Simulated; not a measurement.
# Be3OsC2: a trial structure relaxed, part 3 of 3

The task: take a trial cell of Be3OsC2 to zero force and stress.

DFT PBE, scalar-relativistic, plane waves, PAW.

## 5. Final relaxation

The end of the coarse run is made exact in the group found at a tolerance of 0.06 Å and reduced to its primitive cell.

input.yaml reads:

```yaml
crystal:
  lattice:
    - [3.797873665, 0.0, 0.0]
    - [-1.8989368325, 3.2890550743, 0.0]
    - [0.0, 0.0, 4.3623448189]
  atoms:
    - { symbol: Be, position: [0.0, 0.0, 0.5] }
    - { symbol: Be, position: [0.3333333333, 0.6666666667, 0.0] }
    - { symbol: Be, position: [0.3333333333, 0.6666666667, 0.5] }
    - { symbol: Os, position: [0.0, 0.0, 0.0] }
    - { symbol: C, position: [0.6666666667, 0.3333333333, 0.3337321246] }
    - { symbol: C, position: [0.6666666667, 0.3333333333, 0.6662678754] }
basis:
  ecutwfc: 420
kpoints:
  mp_grid: { grid: [12, 12, 10] }
hamiltonian:
  xc: pbe
scf:
  occupations: { method: gaussian, width: 0.1 }
output:
  forces: true
  stress: true
  eigenvalues: true
  write_density: true
  write_potential: true
  elf: true
  volumetric_format: npy
relax:
  adjacent_minimum: "off"
  f_tol: 0.01
  max_steps: 80
  cell: { stress_tol: 0.05 }
```

Started as:

```console
dft run input.yaml --threads 1 --pin off --max-ram 2560MiB --backend cpu --events-out ev --progress --plain --runs-dir out
```

What it wrote:

```text
Warning: RAYON_NUM_THREADS=1 ignored (pool sized by the plan → 1); use --threads N
Engine: dft, aarch64-unknown-linux-gnu
Pseudopotentials: kind: paw
Pseudopotential: Be, paw, valence charge 2, recommended cutoff 420 eV (normal), Be.paw
Pseudopotential: Os, paw, valence charge 16, recommended cutoff 420 eV (normal), Os.paw
Pseudopotential: C, paw, valence charge 4, recommended cutoff 420 eV (normal), C.paw
Functional definition: PBE
  parameter kappa = 0.804
  parameter beta = 0.06672455060314922
  exchange = pbe_x(kappa = kappa, mu = beta*pi^2/3)
  correlation = pbe_c(beta = beta)
Crystal: 6 atoms, lattice volume = 54.492 Å³
Basis set: ecut = 420 eV, 1071 PW (Γ), exchange–correlation on 54×54×60 points (8 copies of the dense FFT grid, shifted against one another)
Bands: 21, of which v1, the nominal top of the filled ones, is band 15 counted from 1 (14 counted from 0)
Symmetry: 12 space group operations
Space group: P-6m2 (ITA 187), of the structure as read, at distance tolerance 3.8e-5 Å
k-points: 114 of 1440 (time reversal used)
Non-local potential: Be, projectors of the file, l = 0: 2, l = 1: 2, l = 2: 1
Non-local potential: Os, projectors of the file, l = 0: 3, l = 1: 2, l = 2: 2, l = 3: 1
Non-local potential: C, projectors of the file, l = 0: 2, l = 1: 2, l = 2: 1
PAW form: soft (Blöchl's): semilocal exchange-correlation on the pseudo side does not see the compensation charge
PAW one-centre angular grid: Be, 110 points (default); XC on 64 Gauss nodes
PAW one-centre angular grid: Os, 590 points (default); XC on 64 Gauss nodes
PAW one-centre angular grid: C, 110 points (default); XC on 64 Gauss nodes
Initial density: superposition of atomic densities (neutral atoms: chi_scale 0, normalization atom), corrected by the library's trained network
Initial wavefunctions: pseudopotential atomic-orbital guess
Functional: x = pbe(κ = 0.804, μ = 0.2195149727645171), c = pbe(β = 0.06672455060314922)
SCF iter   1: F=—  HF=-12155.860468 eV  |F-HF|=—  |Δ(HF+E_count)|=         —  Δρ=1.60e-2  dr2=1.44e-1  ethr=1.77e-3  ⟨swp⟩=5.1  Hψ=11728  notcnv=0
preconditioner: auto → Kerker (q_TF=auto, 2.470 Å⁻¹)  [metal: Δε(μ)=0.000 eV  Ē_g=8.154 eV  σ=0.100 eV  W_gap=0.00  n_scr=20 (ndim 8)  ℏωp=23.6 eV  f_vac=0.000  D(μ)=2.37/eV (n_scr^D=20)]
SCF iter   2: F=—  HF=-12155.839097 eV  |F-HF|=—  |Δ(HF+E_count)|=   2.14e-2  Δρ=7.90e-3  dr2=3.56e-2  ethr=4.81e-4  ⟨swp⟩=1.0  Hψ=3306  notcnv=0
SCF iter   3: F=—  HF=-12155.832551 eV  |F-HF|=—  |Δ(HF+E_count)|=   6.55e-3  Δρ=1.08e-3  dr2=4.88e-4  ethr=1.19e-4  ⟨swp⟩=2.4  Hψ=3387  notcnv=0
SCF iter   4: F=—  HF=-12155.832520 eV  |F-HF|=—  |Δ(HF+E_count)|=   3.08e-5  Δρ=2.62e-4  dr2=3.66e-5  ethr=1.63e-6  ⟨swp⟩=2.4  Hψ=3426  notcnv=0
SCF iter   5: F=—  HF=-12155.832639 eV  |F-HF|=—  |Δ(HF+E_count)|=   1.18e-4  Δρ=5.79e-5  dr2=1.72e-6  ethr=1.22e-7  ⟨swp⟩=2.2  Hψ=3384  notcnv=0  defer=7
SCF iter   6: F=-12155.832639 eV  HF=-12155.832639 eV  |F-HF|=1.59e-9  |Δ(HF+E_count)|=   3.15e-7  Δρ=1.11e-5  dr2=7.45e-8  ethr=3.33e-10  ⟨swp⟩=10.3  Hψ=16219  notcnv=0
SCF 1 converged in 6 iterations: F = -12155.832639 eV  dr2 = 7.45e-8
relax step   1: F+E_penalty+E_count = -12155.83263887 eV  Δ(F+E_penalty+E_count) = +0.000e0 eV  max|allowed force component| = 1.012e-1 eV/Å  Δτ_max = 0.0000 Å  P = +0.749 GPa  Ω = 54.492 Å³  (6 SCF iters, dr2 threshold 1.00e-7 eV, accepted)
Crystal: 6 atoms, lattice volume = 54.674 Å³
Basis set: ecut = 420 eV, 1107 PW (Γ), exchange–correlation on 54×54×60 points (8 copies of the dense FFT grid, shifted against one another)
Initial density: handed on by an earlier stage of this run
Initial wavefunctions: those handed on with the density
iter 1 solved again at ethr=1.71e-7 eV; its pass at ethr=3.10e-3 eV (dr2=5.13e-5 eV) is discarded
SCF iter   1: F=—  HF=-12155.832853 eV  |F-HF|=—  |Δ(HF+E_count)|=         —  Δρ=3.16e-4  dr2=5.58e-5  ethr=1.71e-7  ⟨swp⟩=2.0  Hψ=12224  notcnv=0
preconditioner: auto → Kerker (q_TF=auto, 2.469 Å⁻¹)  [metal: Δε(μ)=0.022 eV  Ē_g=8.125 eV  σ=0.100 eV  W_gap=0.12  n_scr=20 (ndim 8)  ℏωp=23.6 eV  f_vac=0.000  D(μ)=2.26/eV (n_scr^D=20)]
SCF iter   2: F=—  HF=-12155.832963 eV  |F-HF|=—  |Δ(HF+E_count)|=   1.10e-4  Δρ=1.80e-4  dr2=1.90e-5  ethr=1.71e-7  ⟨swp⟩=1.0  Hψ=2394  notcnv=0
iter 3 did not close the SCF: its close was put off for the readings that it lacked (scf_convergence_deferred on its scf_iter line)
SCF iter   3: F=-12155.832957 eV  HF=-12155.832957 eV  |F-HF|=5.84e-8  |Δ(HF+E_count)|=   6.34e-6  Δρ=2.40e-5  dr2=3.46e-7  ethr=6.32e-8  ⟨swp⟩=2.0  Hψ=3530  notcnv=0
iter 4 did not close the SCF: its close was put off for the readings that it lacked (scf_convergence_deferred on its scf_iter line)
SCF iter   4: F=-12155.832957 eV  HF=-12155.832957 eV  |F-HF|=3.30e-9  |Δ(HF+E_count)|=   8.67e-9  Δρ=5.69e-6  dr2=1.94e-8  ethr=1.15e-9  ⟨swp⟩=2.5  Hψ=3492  notcnv=0
iter 5 did not close the SCF: its close was put off for the readings that it lacked (scf_convergence_deferred on its scf_iter line)
SCF iter   5: F=-12155.832957 eV  HF=-12155.832957 eV  |F-HF|=3.47e-10  |Δ(HF+E_count)|=  4.13e-10  Δρ=1.04e-6  dr2=7.45e-10  ethr=6.46e-11  ⟨swp⟩=2.4  Hψ=3585  notcnv=0
SCF iter   6: F=-12155.832957 eV  HF=-12155.832957 eV  |F-HF|=7.28e-12  |Δ(HF+E_count)|=  4.73e-11  Δρ=2.82e-7  dr2=5.01e-11  ethr=2.48e-12  ⟨swp⟩=4.7  Hψ=11428  notcnv=0
SCF 2 converged in 6 iterations: F = -12155.832957 eV  dr2 = 5.01e-11
relax step   2: F+E_penalty+E_count = -12155.83295699 eV  Δ(F+E_penalty+E_count) = -3.181e-4 eV  max|allowed force component| = 5.348e-2 eV/Å  Δτ_max = 0.0002 Å  P = +0.182 GPa  Ω = 54.674 Å³  energy of the carried Pulay correction = -2.352e-4 eV  (6 SCF iters, dr2 threshold 6.00e-7 eV, accepted)
Crystal: 6 atoms, lattice volume = 54.718 Å³
iter 1 solved again at ethr=9.58e-8 eV; its pass at ethr=3.10e-3 eV (dr2=2.87e-5 eV) is discarded
SCF iter   1: F=—  HF=-12155.832867 eV  |F-HF|=—  |Δ(HF+E_count)|=         —  Δρ=2.38e-4  dr2=3.05e-5  ethr=9.58e-8  ⟨swp⟩=2.3  Hψ=11662  notcnv=0
preconditioner: auto → Kerker (q_TF=auto, 2.468 Å⁻¹)  [metal: Δε(μ)=0.023 eV  Ē_g=8.118 eV  σ=0.100 eV  W_gap=0.13  n_scr=20 (ndim 8)  ℏωp=23.5 eV  f_vac=0.000  D(μ)=2.28/eV (n_scr^D=20)]
SCF iter   2: F=—  HF=-12155.832983 eV  |F-HF|=—  |Δ(HF+E_count)|=   1.16e-4  Δρ=1.32e-4  dr2=9.82e-6  ethr=9.58e-8  ⟨swp⟩=1.0  Hψ=2394  notcnv=0
iter 3 did not close the SCF: its close was put off for the readings that it lacked (scf_convergence_deferred on its scf_iter line)
SCF iter   3: F=-12155.832980 eV  HF=-12155.832980 eV  |F-HF|=4.94e-9  |Δ(HF+E_count)|=   3.50e-6  Δρ=1.11e-5  dr2=5.94e-8  ethr=3.27e-8  ⟨swp⟩=2.0  Hψ=3524  notcnv=0
iter 4 did not close the SCF: its close was put off for the readings that it lacked (scf_convergence_deferred on its scf_iter line)
SCF iter   4: F=-12155.832980 eV  HF=-12155.832980 eV  |F-HF|=6.97e-10  |Δ(HF+E_count)|=   6.30e-9  Δρ=3.58e-6  dr2=6.00e-9  ethr=1.98e-10  ⟨swp⟩=2.3  Hψ=3348  notcnv=0
iter 5 did not close the SCF: its close was put off for the readings that it lacked (scf_convergence_deferred on its scf_iter line)
SCF iter   5: F=-12155.832980 eV  HF=-12155.832980 eV  |F-HF|=4.55e-11  |Δ(HF+E_count)|=  1.67e-10  Δρ=5.27e-7  dr2=1.95e-10  ethr=2.00e-11  ⟨swp⟩=2.5  Hψ=3525  notcnv=0
SCF iter   6: F=-12155.832980 eV  HF=-12155.832980 eV  |F-HF|=7.28e-12  |Δ(HF+E_count)|=  1.46e-11  Δρ=1.33e-7  dr2=1.45e-11  ethr=1.00e-12  ⟨swp⟩=4.5  Hψ=10519  notcnv=0
SCF 3 converged in 6 iterations: F = -12155.832980 eV  dr2 = 1.45e-11
relax step   3: F+E_penalty+E_count = -12155.83297959 eV  Δ(F+E_penalty+E_count) = -2.260e-5 eV  max|allowed force component| = 1.699e-2 eV/Å  Δτ_max = 0.0009 Å  P = -0.000 GPa  Ω = 54.718 Å³  energy of the carried Pulay correction = -2.915e-4 eV  (6 SCF iters, dr2 threshold 1.79e-7 eV, accepted)
Crystal: 6 atoms, lattice volume = 54.709 Å³
iter 1 solved again at ethr=2.10e-8 eV; its pass at ethr=3.10e-3 eV (dr2=6.30e-6 eV) is discarded
SCF iter   1: F=—  HF=-12155.832881 eV  |F-HF|=—  |Δ(HF+E_count)|=         —  Δρ=1.15e-4  dr2=6.86e-6  ethr=2.10e-8  ⟨swp⟩=1.9  Hψ=10682  notcnv=0
preconditioner: auto → Kerker (q_TF=auto, 2.468 Å⁻¹)  [metal: Δε(μ)=0.024 eV  Ē_g=8.119 eV  σ=0.100 eV  W_gap=0.13  n_scr=20 (ndim 8)  ℏωp=23.5 eV  f_vac=0.000  D(μ)=2.28/eV (n_scr^D=20)]
SCF iter   2: F=—  HF=-12155.833002 eV  |F-HF|=—  |Δ(HF+E_count)|=   1.21e-4  Δρ=6.24e-5  dr2=2.04e-6  ethr=2.10e-8  ⟨swp⟩=1.1  Hψ=2451  notcnv=0
iter 3 did not close the SCF: its close was put off for the readings that it lacked (scf_convergence_deferred on its scf_iter line)
SCF iter   3: F=-12155.833001 eV  HF=-12155.833001 eV  |F-HF|=4.18e-9  |Δ(HF+E_count)|=   6.50e-7  Δρ=4.57e-6  dr2=9.23e-9  ethr=6.78e-9  ⟨swp⟩=2.1  Hψ=3450  notcnv=0
iter 4 did not close the SCF: its close was put off for the readings that it lacked (scf_convergence_deferred on its scf_iter line)
SCF iter   4: F=-12155.833001 eV  HF=-12155.833001 eV  |F-HF|=3.09e-11  |Δ(HF+E_count)|=  4.91e-10  Δρ=1.03e-6  dr2=3.21e-10  ethr=3.08e-11  ⟨swp⟩=2.0  Hψ=3505  notcnv=0
iter 5 did not close the SCF: its close was put off for the readings that it lacked (scf_convergence_deferred on its scf_iter line)
SCF iter   5: F=-12155.833001 eV  HF=-12155.833001 eV  |F-HF|=5.46e-12  |Δ(HF+E_count)|=  2.73e-11  Δρ=2.27e-7  dr2=1.67e-11  ethr=1.07e-12  ⟨swp⟩=1.5  Hψ=2636  notcnv=0
SCF iter   6: F=-12155.833001 eV  HF=-12155.833001 eV  |F-HF|=3.64e-12  |Δ(HF+E_count)|=  1.82e-12  Δρ=2.54e-8  dr2=2.74e-13  ethr=1.00e-12  ⟨swp⟩=4.0  Hψ=9574  notcnv=0
SCF 4 converged in 6 iterations: F = -12155.833001 eV  dr2 = 2.74e-13
relax step   4: F+E_penalty+E_count = -12155.83300126 eV  Δ(F+E_penalty+E_count) = -2.167e-5 eV  max|allowed force component| = 2.504e-3 eV/Å  Δτ_max = 0.0005 Å  P = -0.008 GPa  Ω = 54.709 Å³  energy of the carried Pulay correction = -2.796e-4 eV  (6 SCF iters, accepted)
Initial wavefunctions: pseudopotential atomic-orbital guess (no wavefunctions were taken with the density)
iter 1 solved again at ethr=1.55e-6 eV; its pass at ethr=3.10e-3 eV (dr2=4.64e-4 eV) is discarded
SCF iter   1: F=—  HF=-12155.833129 eV  |F-HF|=—  |Δ(HF+E_count)|=         —  Δρ=1.01e-4  dr2=1.38e-7  ethr=1.55e-6  ⟨swp⟩=2.3  Hψ=16436  notcnv=0
eigensolver tolerance schedule: the retry pair's looser diagonalisation over-reported the residual by 3363.95 of it (diagonalisation noise at an unbounded share of the residual, at the tolerance the schedule requests for it); recorded, not acted on — ethr = c·dr2/N_el stays at c = 1.0e-1
preconditioner: auto → Kerker (q_TF=auto, 2.468 Å⁻¹)  [metal: Δε(μ)=0.023 eV  Ē_g=8.119 eV  σ=0.100 eV  W_gap=0.13  n_scr=20 (ndim 8)  ℏωp=23.5 eV  f_vac=0.000  D(μ)=2.28/eV (n_scr^D=20)]
SCF iter   2: F=—  HF=-12155.833262 eV  |F-HF|=—  |Δ(HF+E_count)|=   1.33e-4  Δρ=5.09e-5  dr2=3.28e-8  ethr=4.59e-10  ⟨swp⟩=2.9  Hψ=4368  notcnv=0
SCF iter   3: F=—  HF=-12155.833265 eV  |F-HF|=—  |Δ(HF+E_count)|=   3.37e-6  Δρ=3.44e-6  dr2=4.14e-10  ethr=1.09e-10  ⟨swp⟩=1.0  Hψ=2394  notcnv=0
SCF iter   4: F=—  HF=-12155.833266 eV  |F-HF|=—  |Δ(HF+E_count)|=   1.30e-8  Δρ=5.88e-7  dr2=6.44e-11  ethr=1.38e-12  ⟨swp⟩=2.4  Hψ=3567  notcnv=0
iter 5 did not close the SCF: its close was put off for the readings that it lacked (scf_convergence_deferred on its scf_iter line)
SCF iter   5: F=-12155.833266 eV  HF=-12155.833266 eV  |F-HF|=0.00e0  |Δ(HF+E_count)|=    0.00e0  Δρ=1.11e-7  dr2=3.87e-12  ethr=1.00e-12  ⟨swp⟩=1.0  Hψ=2394  notcnv=0
SCF iter   6: F=-12155.833266 eV  HF=-12155.833266 eV  |F-HF|=1.82e-12  |Δ(HF+E_count)|=    0.00e0  Δρ=2.44e-8  dr2=2.36e-13  ethr=1.00e-12  ⟨swp⟩=4.0  Hψ=8844  notcnv=0
SCF 5 converged in 6 iterations: F = -12155.833266 eV  dr2 = 2.36e-13
relax step   5: F+E_penalty+E_count = -12155.83326551 eV  Δ(F+E_penalty+E_count) = -2.642e-4 eV  max|allowed force component| = 2.488e-3 eV/Å  Δτ_max = 0.0000 Å  P = -0.002 GPa  Ω = 54.709 Å³  stress off target by 5.21e-3 GPa  SCF on the basis re-selected at this cell (its energy is not comparable with the rows above)  (6 SCF iters)
basis re-selected at this cell: Δ(F+E_penalty+E_count) = -2.642e-4 eV, ΔP = +0.006 GPa vs the last step (what re-selecting the basis moved, of the pressure what is left beyond the Pulay correction that the steps carried, after the strain that the cell walked since its last selection, with what the two solves' SCF thresholds leave and, on support functions, any second-order correction that the steps lacked; it is no measure of the basis error at this ecutwfc). This SCF's stress stands 5.21e-3 GPa from its target on what of the cell is left free (relax.cell.stress_tol is 5.00e-2 GPa) and its largest allowed force component is 2.49e-3 eV/Å (relax.f_tol is 1.00e-2 eV/Å): within both
SCF converged after 6 iterations
Free energy (F): -12155.833266 eV
Harris-Foulkes:  -12155.833266 eV  (|F-HF|=1.82e-12)
Internal energy: -12155.821875 eV  (E = F + TS)
E sigma→0 (E₀):  -12155.827570 eV
Entropy (-TS):   -0.011390 eV (-1.898 meV/atom)
Fermi energy:    12.809953 eV
--- Per-component energies (eV) ---
  E_band       = -176.801284
  E_kinetic    = 793.344987
  E_local      = -1693.720766  (includes V_loc(G=0)·N_el)
  E_nonlocal   = 68.326772
  E_hartree    = 670.924275
  E_xc         = -418.734560
  E_vxc        = -461.066418  (∫ρ·V_xc dr)
  E_paw        = -9387.537005  (= ΣΔE_a)
  E_vpaw       = -225.534346  (= ΣTr[D̂ρ^β])
  E_aug_tail   = -0.000051  (compensation charges beyond the density's cutoff)
  E_ewald      = -2188.425526
  E_smearing   = -0.011390  (= −TS)
  E_closure    = 0.000000  (closes the sum)
  Σ components = -12155.833266   (vs F -12155.833266, Δ=0.00e0)
--- Forces (eV/Å), atoms counted from 1 ---
  atom   1  Be     0.00000000     0.00000000    -0.00000000
  atom   2  Be    -0.00000000     0.00000000    -0.00000000
  atom   3  Be     0.00000000    -0.00000000    -0.00000000
  atom   4  Os     0.00000000     0.00000000     0.00000000
  atom   5  C     -0.00000000     0.00000000    -0.00248808
  atom   6  C     -0.00000000     0.00000000     0.00248808
  max |Σ_I F_I| component: 9.48e-16 eV/Å
--- Stress (GPa, compression-positive) ---
       -0.005020       0.000000       0.000000
        0.000000      -0.005020       0.000000
        0.000000       0.000000       0.005209
  P = ⅓ Tr σ = -0.0016 GPa (-0.016 kbar)
--- Band table (eV; the first three rows and the last of 114) ---
  k-point 0: bands = ["-72.7633", "-32.4347", "-32.2228", "-32.2228", "-3.4584", "4.7003", "4.7762", "6.9874", "6.9874", "8.4843", "10.3592", "10.3592", "10.7246", "10.7246", "12.4684", "13.1446", "13.1446", "13.8199", "15.0461", "15.0461", "16.9068"]
  k-point 1: bands = ["-72.7633", "-32.4344", "-32.2228", "-32.2228", "-3.4292", "3.8581", "5.6634", "7.0304", "7.0304", "8.5138", "9.9446", "9.9446", "11.1009", "11.1009", "12.4519", "13.0055", "13.0055", "13.6214", "15.2998", "15.2998", "16.9043"]
  k-point 2: bands = ["-72.7634", "-32.4336", "-32.2227", "-32.2227", "-3.3496", "3.0801", "6.5638", "7.1507", "7.1507", "8.5964", "9.4758", "9.4758", "11.2216", "11.2216", "12.4114", "13.0937", "13.0937", "13.1574", "15.7502", "15.7502", "16.9592"]
  k-point 113: bands = ["-72.7631", "-32.4286", "-32.2376", "-32.2340", "-2.6043", "4.1463", "4.1690", "5.1702", "7.3315", "7.5026", "8.6287", "9.9389", "11.7911", "11.9122", "12.7207", "13.2042", "14.5855", "15.8104", "15.9367", "17.3202", "17.9771"]
--- Relaxed structure (4 steps of the walk, 4 accepted, 1 SCFs on fresh bases) ---
  F+E_penalty+E_count = -12155.83326551 eV   max|allowed force component| = 2.488e-3 eV/Å   (the final SCF, on the basis selected at the relaxed cell)
  cell:  # Å, volume = 54.7089 Å³
    - [3.8036163891234533, -6.17381712397396e-33, -6.431059504139544e-35]
    - [-1.9018081945617267, 3.2940284192317475, 1.500122474194946e-19]
    - [5.170827443889425e-34, 1.9896448539884578e-19, 4.366501240604023]
  atoms:
    - { symbol: Be, position: [-1.826624181629769e-33, -8.125016952883651e-34, 0.5] }
    - { symbol: Be, position: [0.3333333333333333, 0.6666666666666666, 1.0355689977671133e-20] }
    - { symbol: Be, position: [0.3333333333333333, 0.6666666666666666, 0.5] }
    - { symbol: Os, position: [-1.4171646071973721e-33, -1.0016993165409243e-33, 1.0355689977671398e-20] }
    - { symbol: C, position: [0.6666666666666666, 0.3333333333333333, 0.3333755506930693] }
    - { symbol: C, position: [0.6666666666666666, 0.3333333333333333, 0.6666244493069307] }
```

Wall time 2.2 min (1 thread of Arm Neoverse N1, shared host); peak memory 0.44 GiB.

Relaxation path:

| step | energy from step 1 (eV/cell) | largest force component (eV/Å) | pressure (GPa) | volume (Å³) |
| --- | --- | --- | --- | --- |
| 1 | 0.0000 | 0.1012 | 0.75 | 54.49 |
| 2 | -0.0003 | 0.0535 | 0.18 | 54.67 |
| 3 | -0.0003 | 0.0170 | 0.00 | 54.72 |
| 4 | -0.0004 | 0.0025 | -0.01 | 54.71 |
| 5 | -0.0006 | 0.0025 | 0.00 | 54.71 |

Step 1 is the start. Step 5 repeats the geometry before it on a plane-wave basis chosen anew for that cell, so its energy need not be comparable with the rows above.

|  | before | after | change |
| --- | --- | --- | --- |
| a (Å) | 3.798 | 3.804 | +0.2 % |
| b (Å) | 3.798 | 3.804 | +0.2 % |
| c (Å) | 4.362 | 4.367 | +0.1 % |
| volume (Å³/atom) | 9.08 | 9.12 | +0.4 % |
| shortest distance (Å) | 1.451 | 1.455 | +0.3 % |
| space group (0.01 Å) | P-6m2 | P-6m2 | same |

The run keeps the 12 symmetry operations of the start, so it could not have lowered the symmetry.

Density in a lattice plane of the grid's cell (edges 3.80 and 4.37 Å, at 1.000 of the third edge), which holds Be and Os.

Ten even steps from '0' (0.05 e/Å³) to '9' (7.93 e/Å³):
```
99852100000000012589
87531000000000001357
44310000000000000134
21100000000000000011
00000000000000000000
00000000000000000000
00000000000000000000
00000000000000000000
00000000000000000000
00000000000000000000
00000000000000000000
00000000000000000000
00000000000000000000
00000000000000000000
00000000000000000000
21100000000000000011
44310000000000000134
87531000000000001357
99852100000000012589
99962100000000012699
```
Columns run along the first of these edges and rows up along the second, over one cell in 20 and 20 even steps from the bottom left corner. Atoms in the plane (fractional): Be at (1.00, 0.50), Os at (1.00, 0.00).

ELF in the same plane.

Values, 12 rows by 10 columns:
```
0.63 0.67 0.45 0.29 0.28 0.22 0.28 0.29 0.45 0.67
0.63 0.48 0.25 0.27 0.27 0.26 0.27 0.27 0.25 0.48
0.46 0.40 0.33 0.32 0.34 0.36 0.34 0.32 0.33 0.40
0.56 0.54 0.45 0.36 0.38 0.41 0.38 0.36 0.45 0.54
0.10 0.19 0.37 0.33 0.34 0.37 0.34 0.33 0.37 0.19
0.00 0.01 0.24 0.30 0.30 0.32 0.30 0.30 0.24 0.01
0.10 0.19 0.37 0.33 0.34 0.37 0.34 0.33 0.37 0.19
0.56 0.54 0.45 0.36 0.38 0.41 0.38 0.36 0.45 0.54
0.46 0.40 0.33 0.32 0.34 0.36 0.34 0.32 0.33 0.40
0.63 0.48 0.25 0.27 0.27 0.26 0.27 0.27 0.25 0.48
0.63 0.67 0.45 0.29 0.28 0.22 0.28 0.29 0.45 0.67
0.24 0.64 0.59 0.33 0.30 0.21 0.30 0.33 0.59 0.64
```
Columns run along the first of these edges and rows up along the second, over one cell in 10 and 12 even steps from the bottom left corner. Atoms in the plane (fractional): Be at (1.00, 0.50), Os at (1.00, 0.00).

Both are smooth fields of the valence electrons: close to the nuclei they are not physical.

The highest ELF values outside the cores: 0.89 on the C–C line, 0.7 Å from C; 0.87 beside C, off the lines to its neighbours, 0.7 Å from C; 0.70 on the Be–Os line, 0.9 Å from Be.

## 6. What came out

This closing draws on all 3 parts. Changes of volume or cell count from the first structure of part 1.

| quantity | value |
| --- | --- |
| symmetry at the end (tolerance 0.05 Å) | space group P-6m2 (No. 187) |
| conventional cell | a = 3.804 Å, b = 3.804 Å, c = 4.367 Å, α = 90.00°, β = 90.00°, γ = 120.00° |
| volume | 9.12 Å³/atom |
| energy over the elements | +1.48 eV/atom |
| gap on the mesh | none (metal) |

**Reading.** The space group P-6m2 (No. 187) is kept, and the volume per atom shrinks by 8.0 % from the first guess. The formation energy is positive, so the separate elements lie lower. No finished test with a distortion of lower symmetry is shown, so the end may be a saddle point. Spin-orbit coupling is left out for Os. Other magnetic orders were not searched.
